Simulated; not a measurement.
# CHFGa (quartet): one geometry, many settings at a displaced geometry (v2)

What do other methods and options give for CHFGa (quartet) at this geometry, and how long do they take?

Computed with an electronic-structure code, Gaussian basis. Level: the settings change from run to run.

33 further runs of the same task are left out: 15 that didn't finish, 18 set aside as unsound or not needed. Runs told in other sessions of the task aren't counted.

### 1 What is computed

The geometry is a PBE0/def2-TZVP stationary point (not a proven minimum) with its atoms shifted at random (size 0.100 Å). No spin-orbit coupling is included. The filled d shell of Ga may be among the frozen orbitals whatever the setting's name suggests.

4 atoms, charge 0, spin multiplicity 4.

Atoms are counted from 1 here; the program's logs count them from 0.

Bond lengths: C1–Ga2 1.935 Å, Ga2–F3 1.775 Å, Ga2–H4 1.469 Å. Angles: C1–Ga2–F3 112.8°, C1–Ga2–H4 125.5°, F3–Ga2–H4 119.7°.

### 2 CCSD on ROHF/cc-pVDZ

Input file in.yaml:

```yaml
crystal:
  periodic: [false, false, false]
  atoms:
    - {symbol: C, position_ang: [0.129520, -0.853777, 1.655333]}
    - {symbol: Ga, position_ang: [-0.035354, 0.288482, 0.101989]}
    - {symbol: F, position_ang: [0.041266, -0.611729, -1.425856]}
    - {symbol: H, position_ang: [0.124375, 1.748597, 0.095537]}
basis:
  gaussian: {orbitals: cc-pVDZ, fitting: {mean_field: def2-universal-jkfit}}
magnetization: {spin_polarized: false, initial_magnetization: 3}
correlation: {method: ccsd, electrons: valence}
scf: {lower_state_search: off}
output: {forces: true}
```

On the command line:

```
> dft run in.yaml --threads 1 --pin off --events-out ev --progress --plain --max-ram 2393MiB
```

Output, cut to the lines that bear on the results:

```text
Functional definition: HF
  name "HF"
  cite "Fock, Z. Phys. 61, 126 (1930) doi:10.1007/BF01340294"
  parent pbe
[...]
436 factors; integrals over basis functions are off by at most 3.3e-1 eV
[...]
mean field -56082.89669740 eV, -2061.0084392766 hartree, gradient 2.1e-6 eV, S^2 3.750000; 0 other end points of the search recorded, 0 dependent functions left out
11 core orbitals not correlated: weight in the atoms' cores, before any rotation towards them, 1.000 or more for the frozen orbitals, at most 0.000 for the correlated occupied ones
reference -56082.89669740 eV, -2061.0084392766 hartree; 14, 11 occupied and 35, 38 virtual orbitals, 436 factors
second order -8.84346678 eV of doubles, -0.03069685 eV of singles
cycle   1  -9.19170464 eV  change   -3.2e-1 eV  update   9.1e-2
[...]
cycle  14  -9.59003589 eV  change   -1.5e-6 eV  update   1.6e-6
[...]
Total energy: -56092.48673329 eV, -2061.3608665954 hartree
Atom 0 at     0.129520    -0.853777     1.655333 Å, force    -0.157172    -0.209822     0.353245 eV/Å
Atom 1 at    -0.035354     0.288482     0.101989 Å, force     0.456185    -1.418138    -0.428859 eV/Å
Atom 2 at     0.041266    -0.611729    -1.425856 Å, force    -0.199935     0.127426     0.100496 eV/Å
Atom 3 at     0.124375     1.748597     0.095537 Å, force    -0.099078     1.500534    -0.024882 eV/Å
Dipole moment:    -0.122769     0.386615     0.221730 e Å
Checks for a lower state left out: starts, cluster_reference, orbital_swaps, neighbouring_geometries, increment
```

Wall time 12 s (1 thread of Arm Neoverse V1, shared host).

From the report: correlation -9.5900 eV; T1 0.018; largest double amplitude 0.03.

### 3 HF (ROHF)/cc-pVDZ

Edit in.yaml of step 2 so:

```diff
@@ -8,6 +8,6 @@
 basis:
-  gaussian: {orbitals: cc-pVDZ, fitting: {mean_field: def2-universal-jkfit}}
+  gaussian: {orbitals: cc-pVDZ}
 magnetization: {spin_polarized: false, initial_magnetization: 3}
-correlation: {method: ccsd, electrons: valence}
+hamiltonian: {xc: hf, pseudopotentials: {relativity: scalar}}
 scf: {lower_state_search: off}
-output: {forces: true}
+output: {forces: true, orbitals: {seedname: orbitals}}
```

Launched as before.

Output, cut to the lines that bear on the results:

```text
Functional definition: HF
  name "HF"
  cite "Fock, Z. Phys. 61, 126 (1930) doi:10.1007/BF01340294"
  parent pbe
[...]
631 factors; integrals over basis functions are off by at most 7.7e-4 eV
[...]
mean field -56494.59724679 eV, -2076.1381554062 hartree, gradient 1.2e-6 eV, S^2 3.750000; 0 other end points of the search recorded, 0 dependent functions left out
[...]
reference -56494.59724679 eV, -2076.1381554062 hartree; 25, 22 occupied and 35, 38 virtual orbitals, 631 factors
Total energy: -56494.59724679 eV, -2076.1381554062 hartree
Relativity: scalar
Atom 0 at     0.129520    -0.853777     1.655333 Å, force    -0.214515    -0.028698     0.041732 eV/Å
Atom 1 at    -0.035354     0.288482     0.101989 Å, force     0.596501    -1.790598    -0.489457 eV/Å
Atom 2 at     0.041266    -0.611729    -1.425856 Å, force    -0.239297     0.406168     0.542433 eV/Å
Atom 3 at     0.124375     1.748597     0.095537 Å, force    -0.142690     1.413128    -0.094708 eV/Å
Dipole moment:    -0.136636     0.417149     0.312890 e Å
Checks for a lower state left out: stability, starts, cluster_reference, orbital_swaps, neighbouring_geometries, increment
```

It took 1.2 s on 1 thread of Arm Neoverse V1, shared host.

### 4 BCCD on ROHF/cc-pVDZ

Edit in.yaml of step 3 so:

```diff
@@ -10,4 +10,2 @@
 magnetization: {spin_polarized: false, initial_magnetization: 3}
-hamiltonian: {xc: hf, pseudopotentials: {relativity: scalar}}
-scf: {lower_state_search: off}
-output: {forces: true, orbitals: {seedname: orbitals}}
+correlation: {method: bccd, electrons: outside_noble_gas}
```

Launched as before.

Output, cut to the lines that bear on the results:

```text
Functional definition: HF
  name "HF"
  cite "Fock, Z. Phys. 61, 126 (1930) doi:10.1007/BF01340294"
  parent pbe
[...]
632 factors; integrals over basis functions are off by at most 7.6e-4 eV
[...]
mean field -56082.90040795 eV, -2061.0085756368 hartree, gradient 1.4e-6 eV, S^2 3.750000; 0 other end points of the search recorded, 0 dependent functions left out
[...]
16 core orbitals not correlated, not the lowest: weight in the atoms' cores, before any rotation towards them, 0.952 or more for the frozen orbitals, at most 0.045 for the correlated occupied ones
reference -56082.90040795 eV, -2061.0085756368 hartree; 9, 6 occupied and 35, 38 virtual orbitals, 632 factors
second order -8.32682509 eV of doubles, -0.03000126 eV of singles
cycle   1  -8.68944537 eV  change   -3.3e-1 eV  update   8.7e-2
[...]
cycle  12  -9.02659760 eV  change   -1.1e-5 eV  update   8.5e-6
Total energy: -56091.92700555 eV, -2061.3402969803 hartree
```

It took 3.4 s on 1 thread of Arm Neoverse V1, shared host.

From the report: correlation -9.0266 eV; largest double amplitude 0.03.

### 5 CCSD(T)/6-31G

Edit in.yaml of step 4 so:

```diff
@@ -8,4 +8,6 @@
 basis:
-  gaussian: {orbitals: cc-pVDZ}
+  gaussian: {orbitals: 6-31G}
 magnetization: {spin_polarized: false, initial_magnetization: 3}
-correlation: {method: bccd, electrons: outside_noble_gas}
+hamiltonian: {xc: {name: r2SCAN}}
+correlation: {method: ccsd_t, electrons: outside_noble_gas}
+output: {forces: true}
```

Same command.

Output, cut to the lines that bear on the results:

```text
Functional definition: r2SCAN
  name "r2SCAN"
  cite "Furness, Kaplan, Ning, Perdew & Sun, J. Phys. Chem. Lett. 11, 8208 (2020) doi:10.1021/acs.jpclett.0c02405"
  cite "Furness, Kaplan, Ning, Perdew & Sun, J. Phys. Chem. Lett. 11, 9248 (2020) doi:10.1021/acs.jpclett.0c03077"
  parent r2scan
[...]
493 factors; integrals over basis functions are off by at most 7.4e-4 eV
[...]
mean field -56131.44205926 eV, -2062.7924484199 hartree, gradient 2.8e-6 eV, S^2 3.750000; 2 other end points of the search recorded, 0 dependent functions left out
16 core orbitals not correlated, not the lowest: weight in the atoms' cores, before any rotation towards them, 0.966 or more for the frozen orbitals, at most 0.026 for the correlated occupied ones
reference -56073.28032646 eV, -2060.6550441630 hartree; 9, 6 occupied and 24, 27 virtual orbitals, 493 factors
second order -5.77557035 eV of doubles, -0.53314049 eV of singles
cycle   1  -5.82064884 eV  change    4.7e-1 eV  update   1.2e-1
[...]
cycle  13  -6.23656472 eV  change    7.4e-7 eV  update   2.2e-6
perturbative correction -0.15371001 eV, -0.0056487386 hartree
[...]
Total energy: -56079.67060119 eV, -2060.8898824276 hartree
Atom 0 at     0.129520    -0.853777     1.655333 Å, force    -0.126658    -0.405201     0.606357 eV/Å
Atom 1 at    -0.035354     0.288482     0.101989 Å, force     0.341711    -1.513060    -0.296692 eV/Å
Atom 2 at     0.041266    -0.611729    -1.425856 Å, force    -0.174645    -0.039717    -0.238694 eV/Å
Atom 3 at     0.124375     1.748597     0.095537 Å, force    -0.040407     1.957977    -0.070971 eV/Å
Dipole moment:    -0.125422     0.401435     0.313284 e Å
```

Run time: 16 s. Hardware: 1 thread of Arm Neoverse V1, shared host.

From the report: correlation -6.3903 eV; T1 0.025; largest double amplitude 0.04. The orbitals are Kohn-Sham ones, so correlation energy and T1 don't compare with those on Hartree-Fock orbitals.

### 6 The runs in one table

Where basis and cores are those of an earlier UCCSDT(Q)/cc-pVDZ run (-56092.1716 eV), and the records show the same count of frozen orbitals and kind of state, the miss against it is given; a blank cell means that this couldn't be shown.

| level | correlated | functions | energy (eV) | from UCCSDT(Q) (meV) | time |
| --- | --- | --- | --- | --- | --- |
| CCSD on ROHF/cc-pVDZ | valence | 60 | -56092.4867 |  | 12 s |
| HF (ROHF)/cc-pVDZ (relativity set) |  | 60 | -56494.5972 |  | 1.2 s |
| BCCD on ROHF/cc-pVDZ | outside noble gas | 60 | -56091.9270 | 244.6 | 3.4 s |
| CCSD(T)/6-31G (on r2SCAN orbitals) | outside noble gas | 49 | -56079.6706 |  | 16 s |

### 7 Outcome

| quantity | value |
| --- | --- |
| runs | 4 |
| quickest | HF (ROHF)/cc-pVDZ (relativity set), 1.2 s |
| slowest | CCSD(T)/6-31G (on r2SCAN orbitals), 16 s |

In words: Total energies in different bases, with other cores or another treatment of relativity can't be set against each other. «valence» and «outside noble gas» are the program's key words; the logs give how many orbitals each freezes, and for Ga to Kr the 3d shell needn't follow the word's plain sense. CCSD(T)/6-31G (on r2SCAN orbitals) took 13 times as long as HF (ROHF)/cc-pVDZ (relativity set); the jobs differ in more than the method.
